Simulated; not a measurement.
# PbSe: a line through a two-coordinate scan

One line of a two-coordinate grid on PbSe (Fm-3m, No. 225; 2 atoms in the cell): equal normal strain along x and y is varied, at engineering shear strain xy = −22.0 %.

Program: an electronic-structure code. Level of theory: DFT LDA+D3(BJ), scalar-relativistic, plane waves, PAW. These are calculated values, not measurements.

7 further runs of the same task are left out: 7 set aside as unsound or not needed.

### 1 The system as given

The structure is cubic, space group Fm-3m (No. 225). The conventional cell has a = 5.963 Å, b = 5.963 Å, c = 5.963 Å, α = 90.00°, β = 90.00°, γ = 90.00°. Around Pb (site symmetry m-3m) lie 6 Se at 2.98 Å. Around Se (site symmetry m-3m) lie 6 Pb at 2.98 Å.

Coordinates:

```
CELL_PARAMETERS angstrom
0.00000 2.98129 2.98129
2.98129 0.00000 2.98129
2.98129 2.98129 0.00000
ATOMIC_POSITIONS crystal
Pb 0.00000 0.00000 0.00000
Se 0.50000 0.50000 0.50000
```

It is the result of an earlier relaxation at this level (volume 26.50 Å³/atom; gap on the mesh: 0.10 eV).

### 2 What is varied

The energy is mapped over two homogeneous strains (x along [1 0 0], y along [0 1 0], z along [0 0 1] of the conventional cell).

- engineering shear strain xy: 9 values from −22.0 to 22.0 %
- equal normal strain along x and y: 9 values from −11.00 to 11.00 %

Nothing else is relaxed (symmetry fixes all fractional coordinates). Energies count from the relaxed crystal. Points are written as (first, second).

### 3 The run at (−22.0 %, −11.00 %)

Contents of input.yaml:

```yaml
crystal:
  lattice:
    - [-0.3279413865, 2.6533439454, 2.9812853319]
    - [2.6533439454, -0.3279413865, 2.9812853319]
    - [2.3254025589, 2.3254025589, 0.0]
  atoms:
    - { symbol: Pb, position: [0.0, 0.0, 0.0] }
    - { symbol: Se, position: [0.5, 0.5, 0.5] }
basis:
  ecutwfc: 420
kpoints:
  mp_grid: { grid: [10, 10, 10] }
hamiltonian:
  xc: lda
  dispersion: d3bj
scf:
  occupations: { method: gaussian, width: 0.03 }
output:
  forces: true
  stress: true
  eigenvalues: true
```

On the command line:

```console
$ dft run input.yaml --threads 1 --pin off --max-ram 2048MiB --backend cpu --events-out ev --progress --plain --runs-dir out
```

Output (excerpt; [...] marks lines left out):

```text
Warning: the engine holds no damping parameters fitted to this dispersion correction and functional, so the run takes those fitted to pbe (hamiltonian.dispersion, under Limitations)
Warning: RAYON_NUM_THREADS=1 ignored (pool sized by the plan → 1); use --threads N
[...]
Pseudopotentials: kind: paw
Pseudopotential: Pb, paw, valence charge 14, recommended cutoff 420 eV (normal), Pb.paw
Pseudopotential: Se, paw, valence charge 16, recommended cutoff 420 eV (normal), Se.paw
Functional definition: SPW92
[...]
Crystal: 2 atoms, lattice volume = 41.337 Å³
Basis set: ecut = 420 eV, 807 PW (Γ)
Bands: 19, of which v1, the nominal top of the filled ones, is band 15 counted from 1 (14 counted from 0)
Symmetry: 8 space group operations
Space group: Immm (ITA 71), of the structure as read, at distance tolerance 3.5e-5 Å
k-points: 171 of 1000
[...]
SCF iter   1: F=—  HF=-16986.257436 eV  |F-HF|=—  |Δ(HF+E_count)|=         —  Δρ=5.35e-3  dr2=7.98e-3  ethr=1.77e-3  ⟨swp⟩=6.3  Hψ=16995  notcnv=0
[...]
SCF iter   6: F=-16986.253105 eV  HF=-16986.253105 eV  |F-HF|=2.94e-9  |Δ(HF+E_count)|=   1.91e-8  Δρ=6.02e-6  dr2=6.47e-9  ethr=3.33e-10  ⟨swp⟩=6.7  Hψ=15610  notcnv=0
[...]
SCF converged after 6 iterations
Free energy (F): -16986.253105 eV
[...]
E sigma→0 (E₀):  -16986.253013 eV
Entropy (-TS):   -0.000184 eV (-0.092 meV/atom)
Fermi energy:    14.476999 eV
[...]
--- Forces (eV/Å), atoms counted from 1 ---
  atom   1  Pb     0.00000000     0.00000000     0.00000000
  atom   2  Se     0.00000000     0.00000000     0.00000000
[...]
--- Stress (GPa, compression-positive) ---
       38.178124      -0.261736       0.000000
       -0.261736      38.178124      -0.000000
        0.000000      -0.000000       2.948313
  P = ⅓ Tr σ = 26.4349 GPa (264.349 kbar)
--- Band table (eV; the first three rows and the last of 171) ---
  k-point 0: bands = ["-34.0209", "-34.0051", "-33.9857", "-33.9208", "-33.9186", "-3.1668", "-3.1145", "-2.9229", "-2.8925", "-2.7945", "-1.9113", "8.5896", "9.5460", "11.7585", "13.0291", "17.5639", "19.1046", "20.9931", "21.8221"]
[...]
```

It took 2 s on 1 thread of AMD EPYC 9R45 (Zen 5), shared host; peak memory 0.46 GiB.

That is 593 meV/atom from the zero.

### 4 The run at (−22.0 %, −8.25 %)

Edit input.yaml of step 3 so:

```diff
@@ -2,5 +2,5 @@
   lattice:
-    - [-0.3279413865, 2.6533439454, 2.9812853319]
-    - [2.6533439454, -0.3279413865, 2.9812853319]
-    - [2.3254025589, 2.3254025589, 0.0]
+    - [-0.3279413865, 2.735329292, 2.9812853319]
+    - [2.735329292, -0.3279413865, 2.9812853319]
+    - [2.4073879055, 2.4073879055, 0.0]
   atoms:
```

On the command line:

```console
$ dft run input.yaml --threads 1 --pin off --max-ram 2048MiB --backend cpu --events-out ev --progress --plain --runs-dir out
```

Output (excerpt; [...] marks lines left out):

```text
[...]
SCF converged after 7 iterations
Free energy (F): -16986.757779 eV
[...]
E sigma→0 (E₀):  -16986.757607 eV
Entropy (-TS):   -0.000344 eV (-0.172 meV/atom)
Fermi energy:    13.251426 eV
[...]
--- Forces (eV/Å), atoms counted from 1 ---
  atom   1  Pb     0.00000000     0.00000000     0.00000000
  atom   2  Se    -0.00000000    -0.00000000    -0.00000000
[...]
--- Stress (GPa, compression-positive) ---
       23.863230       0.744134       0.000000
        0.744134      23.863230      -0.000000
        0.000000      -0.000000       1.279959
  P = ⅓ Tr σ = 16.3355 GPa (163.355 kbar)
--- Band table (eV; the first three rows and the last of 171) ---
  k-point 0: bands = ["-35.0126", "-35.0008", "-34.9775", "-34.9231", "-34.9231", "-4.1331", "-4.0432", "-3.9829", "-3.9460", "-3.8929", "-2.5971", "7.1519", "8.8701", "10.6830", "11.8954", "16.7357", "17.9792", "19.8389", "20.3034"]
[...]
```

Wall time 2.7 s (1 thread of AMD EPYC 9R45 (Zen 5), shared host); peak memory 0.46 GiB.

That is 341 meV/atom from the zero.

### 5 Grid point (−22.0 %, −5.50 %)

Edit input.yaml of step 4 so:

```diff
@@ -2,5 +2,5 @@
   lattice:
-    - [-0.3279413865, 2.735329292, 2.9812853319]
-    - [2.735329292, -0.3279413865, 2.9812853319]
-    - [2.4073879055, 2.4073879055, 0.0]
+    - [-0.3279413865, 2.8173146386, 2.9812853319]
+    - [2.8173146386, -0.3279413865, 2.9812853319]
+    - [2.4893732521, 2.4893732521, 0.0]
   atoms:
```

On the command line:

```console
$ dft run input.yaml --threads 1 --pin off --max-ram 2048MiB --backend cpu --events-out ev --progress --plain --runs-dir out
```

Output (excerpt; [...] marks lines left out):

```text
[...]
SCF converged after 7 iterations
Free energy (F): -16987.073871 eV
[...]
E sigma→0 (E₀):  -16987.073699 eV
Entropy (-TS):   -0.000345 eV (-0.172 meV/atom)
Fermi energy:    12.049744 eV
[...]
--- Forces (eV/Å), atoms counted from 1 ---
  atom   1  Pb     0.00000000     0.00000000     0.00000000
  atom   2  Se     0.00000000     0.00000000     0.00000000
[...]
--- Stress (GPa, compression-positive) ---
       13.868398       2.565165       0.000000
        2.565165      13.868398      -0.000000
        0.000000      -0.000000       0.017983
  P = ⅓ Tr σ = 9.2516 GPa (92.516 kbar)
--- Band table (eV; the first three rows and the last of 171) ---
  k-point 0: bands = ["-35.8923", "-35.8849", "-35.8598", "-35.8227", "-35.8207", "-5.0868", "-4.9694", "-4.9694", "-4.9407", "-4.9168", "-3.1551", "5.8550", "8.2624", "9.6786", "10.8877", "15.9921", "16.9672", "18.4711", "18.5609"]
[...]
```

It took 2.4 s on 1 thread of AMD EPYC 9R45 (Zen 5), shared host; peak memory 0.47 GiB.

On the map this point reads 183 meV/atom.

### 6 Grid point (−22.0 %, −2.75 %)

Edit input.yaml of step 5 so:

```diff
@@ -2,5 +2,5 @@
   lattice:
-    - [-0.3279413865, 2.8173146386, 2.9812853319]
-    - [2.8173146386, -0.3279413865, 2.9812853319]
-    - [2.4893732521, 2.4893732521, 0.0]
+    - [-0.3279413865, 2.8992999853, 2.9812853319]
+    - [2.8992999853, -0.3279413865, 2.9812853319]
+    - [2.5713585988, 2.5713585988, 0.0]
   atoms:
@@ -21 +21,5 @@
   eigenvalues: true
+  write_density: true
+  write_potential: true
+  elf: true
+  volumetric_format: npy
```

On the command line:

```console
$ dft run input.yaml --threads 1 --pin off --max-ram 2048MiB --backend cpu --events-out ev --progress --plain --runs-dir out
```

Output (excerpt; [...] marks lines left out):

```text
[...]
SCF converged after 6 iterations
Free energy (F): -16987.247886 eV
[...]
E sigma→0 (E₀):  -16987.247803 eV
Entropy (-TS):   -0.000166 eV (-0.083 meV/atom)
Fermi energy:    10.948315 eV
[...]
--- Forces (eV/Å), atoms counted from 1 ---
  atom   1  Pb     0.00000000    -0.00000000     0.00000000
  atom   2  Se     0.00000000     0.00000000     0.00000000
[...]
--- Stress (GPa, compression-positive) ---
        5.836559       3.364558      -0.000000
        3.364558       5.836559       0.000000
       -0.000000       0.000000      -0.528063
  P = ⅓ Tr σ = 3.7150 GPa (37.150 kbar)
--- Band table (eV; the first three rows and the last of 171) ---
  k-point 0: bands = ["-36.7419", "-36.7363", "-36.7111", "-36.6820", "-36.6791", "-5.9918", "-5.8990", "-5.8791", "-5.8775", "-5.8686", "-3.6685", "4.6711", "7.6848", "8.7197", "9.9602", "15.3163", "16.0443", "16.8192", "16.9541"]
[...]
```

Run time: 3.2 s. Hardware: 1 thread of AMD EPYC 9R45 (Zen 5), shared host; peak memory 0.47 GiB.

The maps below are laid out on this run's own conventional cell (a, b, c = 3.636, 4.564, 5.963 Å).

Density in a lattice plane of the grid's cell (edges 3.64 and 5.96 Å, at 0.000 of the third edge), which holds Pb and Se.

Ten even steps from '0' (0.03 e/Å³) to '9' (37.50 e/Å³):
```
11000000000001
00000000000000
00000000000000
00000000000000
00000000000000
00000000000000
00000000000000
00000000000000
53000000000003
96100000000016
53000000000003
00000000000000
00000000000000
00000000000000
00000000000000
00000000000000
00000000000000
00000000000000
11000000000001
22100000000012
```
Columns run along the first of these edges and rows up along the second, over one cell in 14 and 20 even steps from the bottom left corner. Atoms in the plane (fractional): Pb at (0.00, 0.00), Se at (0.00, 0.50).

ELF in the same plane.

Values, 12 rows by 8 columns:
```
0.13 0.30 0.40 0.23 0.08 0.23 0.40 0.30
0.40 0.36 0.28 0.12 0.04 0.12 0.28 0.36
0.32 0.29 0.19 0.07 0.03 0.07 0.19 0.29
0.77 0.74 0.61 0.22 0.05 0.22 0.61 0.74
0.57 0.75 0.77 0.42 0.08 0.42 0.77 0.75
0.08 0.54 0.80 0.49 0.09 0.49 0.80 0.54
0.57 0.75 0.77 0.42 0.08 0.42 0.77 0.75
0.77 0.74 0.61 0.22 0.05 0.22 0.61 0.74
0.32 0.29 0.19 0.07 0.03 0.07 0.19 0.29
0.40 0.36 0.28 0.12 0.04 0.12 0.28 0.36
0.13 0.30 0.40 0.23 0.08 0.23 0.40 0.30
0.00 0.09 0.41 0.27 0.10 0.27 0.41 0.09
```
Columns run along the first of these edges and rows up along the second, over one cell in 8 and 12 even steps from the bottom left corner. Atoms in the plane (fractional): Pb at (0.00, 0.00), Se at (0.00, 0.50).

Both are smooth fields of the valence electrons: close to the nuclei they are not physical.

Maxima of ELF outside the ion cores: 0.81 in the shell around Se, 0.8 Å from Se.

That is 96 meV/atom from the zero.

### 7 The run at (−22.0 %, 0.00 %)

Contents of input.yaml:

```yaml
crystal:
  lattice:
    - [-0.3279413865, 2.9812853319, 2.9812853319]
    - [2.9812853319, -0.3279413865, 2.9812853319]
    - [2.6533439454, 2.6533439454, 0.0]
  atoms:
    - { symbol: Pb, position: [0.0, 0.0, 0.0] }
    - { symbol: Se, position: [0.5, 0.5, 0.5] }
basis:
  ecutwfc: 420
kpoints:
  mp_grid: { grid: [10, 10, 10] }
hamiltonian:
  xc: lda
  dispersion: d3bj
scf:
  occupations: { method: gaussian, width: 0.03 }
output:
  forces: true
  stress: true
  eigenvalues: true
```

On the command line:

```console
$ dft run input.yaml --threads 1 --pin off --max-ram 2048MiB --backend cpu --events-out ev --progress --plain --runs-dir out
```

Output (excerpt; [...] marks lines left out):

```text
[...]
SCF converged after 6 iterations
Free energy (F): -16987.303452 eV
[...]
E sigma→0 (E₀):  -16987.303340 eV
Entropy (-TS):   -0.000225 eV (-0.113 meV/atom)
Fermi energy:    9.979150 eV
[...]
--- Forces (eV/Å), atoms counted from 1 ---
  atom   1  Pb     0.00000000     0.00000000     0.00000000
  atom   2  Se     0.00000000     0.00000000    -0.00000000
[...]
--- Stress (GPa, compression-positive) ---
        0.017039       3.690232      -0.000000
        3.690232       0.017039       0.000000
        0.000000       0.000000      -0.966785
  P = ⅓ Tr σ = -0.3109 GPa (-3.109 kbar)
--- Band table (eV; the first three rows and the last of 171) ---
  k-point 0: bands = ["-37.5309", "-37.5260", "-37.5017", "-37.4770", "-37.4739", "-6.8513", "-6.7697", "-6.7633", "-6.7573", "-6.7432", "-4.1493", "3.5937", "7.1452", "7.8211", "9.1167", "14.6936", "15.2032", "15.3271", "15.4836"]
[...]
```

Wall time 2.6 s (1 thread of AMD EPYC 9R45 (Zen 5), shared host); peak memory 0.48 GiB.

Energy on the map's scale: 68 meV/atom.

### 8 Grid point (−22.0 %, 2.75 %)

Edit input.yaml of step 7 so:

```diff
@@ -2,5 +2,5 @@
   lattice:
-    - [-0.3279413865, 2.9812853319, 2.9812853319]
-    - [2.9812853319, -0.3279413865, 2.9812853319]
-    - [2.6533439454, 2.6533439454, 0.0]
+    - [-0.3279413865, 3.0632706785, 2.9812853319]
+    - [3.0632706785, -0.3279413865, 2.9812853319]
+    - [2.735329292, 2.735329292, 0.0]
   atoms:
```

On the command line:

```console
$ dft run input.yaml --threads 1 --pin off --max-ram 2048MiB --backend cpu --events-out ev --progress --plain --runs-dir out
```

Output (excerpt; [...] marks lines left out):

```text
Warning: the engine holds no damping parameters fitted to this dispersion correction and functional, so the run takes those fitted to pbe (hamiltonian.dispersion, under Limitations)
Warning: RAYON_NUM_THREADS=1 ignored (pool sized by the plan → 1); use --threads N
[...]
[... 4 set-up lines as earlier in the session ...]
[...]
Crystal: 2 atoms, lattice volume = 55.309 Å³
Basis set: ecut = 420 eV, 1075 PW (Γ)
Bands: 19, of which v1, the nominal top of the filled ones, is band 15 counted from 1 (14 counted from 0)
[... 1 set-up line as earlier in the session ...]
Space group: Immm (ITA 71), of the structure as read, at distance tolerance 3.8e-5 Å
k-points: 171 of 1000
[...]
SCF iter   1: F=—  HF=-16987.275355 eV  |F-HF|=—  |Δ(HF+E_count)|=         —  Δρ=4.37e-3  dr2=6.35e-3  ethr=1.77e-3  ⟨swp⟩=6.2  Hψ=16057  notcnv=0
[...]
SCF iter   6: F=-16987.271861 eV  HF=-16987.271861 eV  |F-HF|=1.86e-10  |Δ(HF+E_count)|=   2.47e-8  Δρ=3.87e-6  dr2=4.60e-9  ethr=1.08e-10  ⟨swp⟩=2.6  Hψ=11836  notcnv=0
[...]
SCF converged after 6 iterations
Free energy (F): -16987.271861 eV
[...]
E sigma→0 (E₀):  -16987.271774 eV
Entropy (-TS):   -0.000175 eV (-0.087 meV/atom)
Fermi energy:    9.078641 eV
[...]
--- Forces (eV/Å), atoms counted from 1 ---
  atom   1  Pb     0.00000000     0.00000000     0.00000000
  atom   2  Se     0.00000000     0.00000000    -0.00000000
[...]
--- Stress (GPa, compression-positive) ---
       -3.970506       3.856991       0.000000
        3.856991      -3.970506       0.000000
        0.000000       0.000000      -1.260461
  P = ⅓ Tr σ = -3.0672 GPa (-30.672 kbar)
--- Band table (eV; the first three rows and the last of 171) ---
  k-point 0: bands = ["-38.2402", "-38.2363", "-38.2132", "-38.1940", "-38.1905", "-7.6665", "-7.5973", "-7.5899", "-7.5877", "-7.5635", "-4.5977", "2.6145", "6.6515", "6.9874", "8.3557", "13.9760", "14.1151", "14.1413", "14.4359"]
[...]
```

Run time: 2.5 s. Hardware: 1 thread of AMD EPYC 9R45 (Zen 5), shared host; peak memory 0.49 GiB.

On the map this point reads 84 meV/atom.

### 9 Point (−22.0 %, 5.50 %)

Edit input.yaml of step 8 so:

```diff
@@ -2,5 +2,5 @@
   lattice:
-    - [-0.3279413865, 3.0632706785, 2.9812853319]
-    - [3.0632706785, -0.3279413865, 2.9812853319]
-    - [2.735329292, 2.735329292, 0.0]
+    - [-0.3279413865, 3.1452560252, 2.9812853319]
+    - [3.1452560252, -0.3279413865, 2.9812853319]
+    - [2.8173146386, 2.8173146386, 0.0]
   atoms:
```

On the command line:

```console
$ dft run input.yaml --threads 1 --pin off --max-ram 2048MiB --backend cpu --events-out ev --progress --plain --runs-dir out
```

Output (excerpt; [...] marks lines left out):

```text
[...]
SCF converged after 7 iterations
Free energy (F): -16987.176393 eV
[...]
E sigma→0 (E₀):  -16987.176316 eV
Entropy (-TS):   -0.000155 eV (-0.077 meV/atom)
Fermi energy:    8.243301 eV
[...]
--- Forces (eV/Å), atoms counted from 1 ---
  atom   1  Pb     0.00000000     0.00000000     0.00000000
  atom   2  Se     0.00000000     0.00000000     0.00000000
[...]
--- Stress (GPa, compression-positive) ---
       -6.713216       3.727781       0.000000
        3.727781      -6.713216       0.000000
        0.000000       0.000000      -1.767882
  P = ⅓ Tr σ = -5.0648 GPa (-50.648 kbar)
--- Band table (eV; the first three rows and the last of 171) ---
  k-point 0: bands = ["-38.9074", "-38.9040", "-38.8821", "-38.8663", "-38.8627", "-8.4320", "-8.3789", "-8.3659", "-8.3559", "-8.3371", "-5.0313", "1.7190", "6.1862", "6.2038", "7.6535", "12.7566", "12.9111", "13.5730", "13.7309"]
[...]
```

Run time: 3.4 s. Hardware: 1 thread of AMD EPYC 9R45 (Zen 5), shared host; peak memory 0.5 GiB.

That is 132 meV/atom from the zero.

### 10 Point (−22.0 %, 11.00 %)

Edit input.yaml of step 9 so:

```diff
@@ -2,5 +2,5 @@
   lattice:
-    - [-0.3279413865, 3.1452560252, 2.9812853319]
-    - [3.1452560252, -0.3279413865, 2.9812853319]
-    - [2.8173146386, 2.8173146386, 0.0]
+    - [-0.3279413865, 3.3092267184, 2.9812853319]
+    - [3.3092267184, -0.3279413865, 2.9812853319]
+    - [2.9812853319, 2.9812853319, 0.0]
   atoms:
```

On the command line:

```console
$ dft run input.yaml --threads 1 --pin off --max-ram 2048MiB --backend cpu --events-out ev --progress --plain --runs-dir out
```

Output (excerpt; [...] marks lines left out):

```text
Warning: the engine holds no damping parameters fitted to this dispersion correction and functional, so the run takes those fitted to pbe (hamiltonian.dispersion, under Limitations)
Warning: RAYON_NUM_THREADS=1 ignored (pool sized by the plan → 1); use --threads N
[...]
[... 4 set-up lines as earlier in the session ...]
[...]
Crystal: 2 atoms, lattice volume = 64.655 Å³
Basis set: ecut = 420 eV, 1271 PW (Γ)
Bands: 19, of which v1, the nominal top of the filled ones, is band 15 counted from 1 (14 counted from 0)
[... 1 set-up line as earlier in the session ...]
Space group: Immm (ITA 71), of the structure as read, at distance tolerance 4.0e-5 Å
k-points: 171 of 1000
[...]
SCF iter   1: F=—  HF=-16986.899708 eV  |F-HF|=—  |Δ(HF+E_count)|=         —  Δρ=4.30e-3  dr2=8.41e-3  ethr=1.77e-3  ⟨swp⟩=6.3  Hψ=16119  notcnv=0
[...]
SCF iter   6: F=-16986.895299 eV  HF=-16986.895299 eV  |F-HF|=9.52e-8  |Δ(HF+E_count)|=   2.69e-7  Δρ=1.28e-5  dr2=8.99e-8  ethr=3.33e-10  ⟨swp⟩=6.3  Hψ=15928  notcnv=0
WARN: dispersion: an atom stands within reach of a switch of its C6 between two reference coordination numbers of its element: through that C6 alone, e_disp changes by 0.025 eV or more while the distances to its neighbours run over a stretch of 0.05 Å that contains this geometry (sites [...]
SCF converged after 6 iterations
Free energy (F): -16986.895299 eV
[...]
E sigma→0 (E₀):  -16986.895299 eV
Entropy (-TS):   -0.000001 eV (-0.001 meV/atom)
Fermi energy:    6.980637 eV
[...]
--- Forces (eV/Å), atoms counted from 1 ---
  atom   1  Pb     0.00000000     0.00000000     0.00000000
  atom   2  Se     0.00000000     0.00000000     0.00000000
[...]
--- Stress (GPa, compression-positive) ---
       -7.710624       3.015346      -0.000000
        3.015346      -7.710624       0.000000
       -0.000000       0.000000      -1.064053
  P = ⅓ Tr σ = -5.4951 GPa (-54.951 kbar)
--- Band table (eV; the first three rows and the last of 171) ---
  k-point 0: bands = ["-40.0971", "-40.0943", "-40.0741", "-40.0615", "-40.0582", "-9.8304", "-9.8012", "-9.7688", "-9.7522", "-9.7452", "-5.8460", "0.1482", "4.7940", "5.3386", "6.4141", "10.6489", "10.7572", "12.4856", "12.5798"]
[...]
```

Run time: 2.9 s. Hardware: 1 thread of AMD EPYC 9R45 (Zen 5), shared host; peak memory 0.5 GiB.

On the map this point reads 272 meV/atom.

### 11 What came out

| equal normal strain along x and y (%) | step | energy (meV/atom) | slope (meV/atom per %) | pressure (GPa) |
| --- | --- | --- | --- | --- |
| −11.00 | 3 | 593 | −112 | 26.4 |
| −8.25 | 4 | 341 | −73 | 16.3 |
| −5.50 | 5 | 183 | −44 | 9.3 |
| −2.75 | 6 | 96 | −20 | 3.7 |
| 0.00 | 7 | 68 | −1 | −0.3 |
| 2.75 | 8 | 84 | 12 | −3.1 |
| 5.50 | 9 | 132 | 22 | −5.1 |
| 8.25 | – | 201 | 27 | −5.9 |
| 11.00 | 10 | 272 | 27 | −5.5 |

Energies count from the relaxed crystal. Rows without a step come from runs not printed here or follow by symmetry. Slopes come from the forces (and the stress, where the cell changes), not from differences of energies.

What this shows: The lowest point of the line is at 0.00 %, 68 meV/atom from the zero. The highest point computed, at −11.00 %, lies 525 meV/atom above the lowest. This is one cut through a surface in two coordinates; the map's lowest point lies off it. The gap on the mesh closes on part of the grid. The runs treat Pb without spin-orbit coupling. Near these geometries the D3 coefficients change with coordination, as the log warns; steps in energy, slope or pressure can stem from that.
